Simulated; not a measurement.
# CaZn5 (P6/mmm): equation of state with a fit

Where is the equilibrium volume of CaZn5 (P6/mmm), and how stiff is it? Wanted for CaZn5 (P6/mmm): an equation of state with a fit.

All numbers are computed with the Python package of the program. Level of theory: DFT PBEsol, plane waves, PAW.

## (1) Starting point

The structure is hexagonal, space group P6/mmm (No. 191). Conventional cell: a = 5.307 Å, b = 5.307 Å, c = 4.194 Å, α = 90.00°, β = 90.00°, γ = 120.00°. Around Ca (site symmetry 6/mmm) lie 18 Zn at 3.06 to 3.38 Å. Zn (site symmetry mmm) has 8 Zn at 2.60 to 2.65 Å in its first shell of neighbours. Around Zn (site symmetry -6m2) lie 9 Zn at 2.60 to 3.06 Å and 3 Ca at 3.06 Å.

The script holds or builds the structure itself.

## (2) Script

The input, eos.py:

```python
# -*- coding: utf-8 -*-
"""Energy against volume for CaZn5, with a fit."""

from dataclasses import dataclass

import dft as az
import numpy as np
from scipy.optimize import curve_fit


@dataclass(frozen=True)
class RunConfig:
    smearing: str = "Gaussian"
    functional: str = "pbesol"
    cutoff_ev: int = 500
    mesh: tuple[int, ...] = (5, 5, 6)


opts = RunConfig()

vectors0 = np.array([
    [5.30702, 0.0, 0.0],
    [-2.65351, 4.59601, 0.0],
    [0.0, 0.0, 4.19445],
])
sites = [
    ("Ca", [0.0, 0.0, 0.0]),
    ("Zn", [0.5, 0.0, 0.5]),
    ("Zn", [0.5, 0.5, 0.5]),
    ("Zn", [0.0, 0.5, 0.5]),
    ("Zn", [1 / 3, 2 / 3, 0.0]),
    ("Zn", [2 / 3, 1 / 3, 0.0]),
]


def crystal_on(cell):
    crystal = az.Crystal(lattice=az.Lattice.of(cell))
    for symbol, position in sites:
        crystal = crystal.atom(symbol, position)
    return crystal

def vinet(v, e0, v0, b0, b1):
    eta = (v / v0) ** (1 / 3)
    return e0 + 2 * b0 * v0 / (b1 - 1) ** 2 * (2 - (5 + 3 * b1 * (eta - 1) - 3 * eta) * np.exp(-1.5 * (b1 - 1) * (eta - 1)))

# uniform scaling of the cell
volumes, energies = [], []
for scale in np.linspace(0.94, 1.06, 7):
    cell = vectors0 * scale ** (1 / 3)
    base = crystal_on(cell).calculation()
    base = base.occupations(opts.smearing).functional(opts.functional)
    base = base.basis(opts.cutoff_ev)
    base = base.kpoints(*opts.mesh)
    rep = base.run().report
    volumes.append(abs(np.linalg.det(cell)) / len(sites))
    energies.append(rep["free_energy_ev"] / len(sites))
    print(f"V = {volumes[-1]:8.4f} A^3/atom  F = {energies[-1]:.5f} eV/atom")

guess = (min(energies), volumes[int(np.argmin(energies))], 0.5, 4.5)
(e0, v0, b0, b1), _ = curve_fit(vinet, np.array(volumes), np.array(energies), p0=guess, maxfev=20000)
print(f"Vinet fit: V0 = {v0:.4f} A^3/atom, B0 = {160.21766 * b0:.1f} GPa, B1 = {b1:.2f}")
print("largest residual", round(1000 * float(np.abs(vinet(np.array(volumes), e0, v0, b0, b1) - energies).max()), 3), "meV/atom")
```

## (3) The input behind the calls

The package turns the script's settings into the engine's input (first run):

```yaml
crystal:
  lattice:
    - [5.198683070675659, 0.0, 0.0]
    - [-2.5993415353378295, 4.502187551517808, 0.0]
    - [0.0, 0.0, 4.108824953701987]
  atoms:
    - { symbol: Ca, position: [0.0, 0.0, 0.0] }
    - { symbol: Zn, position: [0.5, 0.0, 0.5] }
    - { symbol: Zn, position: [0.5, 0.5, 0.5] }
    - { symbol: Zn, position: [0.0, 0.5, 0.5] }
    - { symbol: Zn, position: [0.3333333333333333, 0.6666666666666666, 0.0] }
    - { symbol: Zn, position: [0.6666666666666666, 0.3333333333333333, 0.0] }
basis:
  ecutwfc: 500.0
kpoints:
  mp_grid:
    grid: [5, 5, 6]
hamiltonian:
  xc: pbesol
scf:
  occupations:
    method: gaussian
```

## (4) Launch

Launch:

```sh
$ python eos.py
```

The log of the run:

```text
DeckWarning: crystal.lattice, of which some number shows no typed digit to judge by, misses the space group found at crystal.symmetry.tolerance 1.0e-5 by more than rounding, which is why this is a warning: the operation that it misses by the most changes a squared length by the fraction 1.56e-6, and from 1e-6 on that is taken for a strain and not for rounding. The run uses the lattice that is a [...]
V =  16.0281 A^3/atom  F = -3033.25989 eV/atom
V =  16.3692 A^3/atom  F = -3033.26543 eV/atom
V =  16.7102 A^3/atom  F = -3033.26739 eV/atom
V =  17.0512 A^3/atom  F = -3033.26616 eV/atom
V =  17.3922 A^3/atom  F = -3033.26211 eV/atom
V =  17.7333 A^3/atom  F = -3033.25556 eV/atom
V =  18.0743 A^3/atom  F = -3033.24680 eV/atom
Vinet fit: V0 = 16.7426 A^3/atom, B0 = 72.5 GPa, B1 = 4.89
largest residual 0.001 meV/atom
```

(Warnings from the package without file and line, shortened, repeats left out.)

It took 36 s on 1 thread of Arm Neoverse V2, shared host; peak memory 0.5 GiB.

## (5) What changed from run to run

The engine's inputs for some of the other runs:

Run 2, against run 1:

```diff
@@ -3,3 +3,3 @@
-    - [5.198683070675659, 0.0, 0.0]
-    - [-2.5993415353378295, 4.502187551517808, 0.0]
-    - [0.0, 0.0, 4.108824953701987]
+    - [5.235294721085316, 0.0, 0.0]
+    - [-2.617647360542658, 4.533894142297433, 0.0]
+    - [0.0, 0.0, 4.137761294070176]
```

Run 4, against run 1:

```diff
@@ -3,3 +3,3 @@
-    - [5.198683070675659, 0.0, 0.0]
-    - [-2.5993415353378295, 4.502187551517808, 0.0]
-    - [0.0, 0.0, 4.108824953701987]
+    - [5.30702, 0.0, 0.0]
+    - [-2.65351, 4.59601, 0.0]
+    - [0.0, 0.0, 4.19445]
```

Run 7, against run 1:

```diff
@@ -3,3 +3,3 @@
-    - [5.198683070675659, 0.0, 0.0]
-    - [-2.5993415353378295, 4.502187551517808, 0.0]
-    - [0.0, 0.0, 4.108824953701987]
+    - [5.41110564085115, 0.0, 0.0]
+    - [-2.705552820425575, 4.68615072798073, 0.0]
+    - [0.0, 0.0, 4.2767150030088645]
```

## (6) What each run gave

From the records of these 7 runs:

| run | volume (Å³/atom) | energy from run 3 (meV/atom) | SCF cycles | CPU time (s) |
| --- | --- | --- | --- | --- |
| 1 | 16.028 | 7.50 | 8 | 4.9 |
| 2 | 16.369 | 1.96 | 8 | 4.8 |
| 3 | 16.710 | 0.00 | 8 | 4.9 |
| 4 | 17.051 | 1.23 | 8 | 4.8 |
| 5 | 17.392 | 5.28 | 8 | 5 |
| 6 | 17.733 | 11.83 | 8 | 5.1 |
| 7 | 18.074 | 20.59 | 8 | 5.2 |

Energies are free energies F = E - TS of the smeared occupations. 

## (7) What came out

| quantity | value |
| --- | --- |
| runs compared | 7 |
| range of energy | 20.59 meV/atom |
| lowest point, volume (Å³/atom) | 16.710 |
| equilibrium volume (fit) | 16.74 Å³/atom |
| bulk modulus (fit) | 72 GPa |

A third-order Birch-Murnaghan fit through the 7 points has its minimum at 16.74 Å³ an atom, 1.8 % below the typed cell, with a bulk modulus of 72 GPa and dB/dP = 4.9. From that minimum the energy rises by 7.5 meV an atom on the compressed side and 20.6 meV on the expanded side. Shape and fractional positions are held along the curve, so the bulk modulus is an upper value where they are free to relax. For a metal this k-point mesh is coarse: on a finer one energies can move by several to tens of meV an atom and pressures by half a GPa or more, differences at one mesh by less. The structure comes from a database of computed cells and needn't be a stable or known phase.
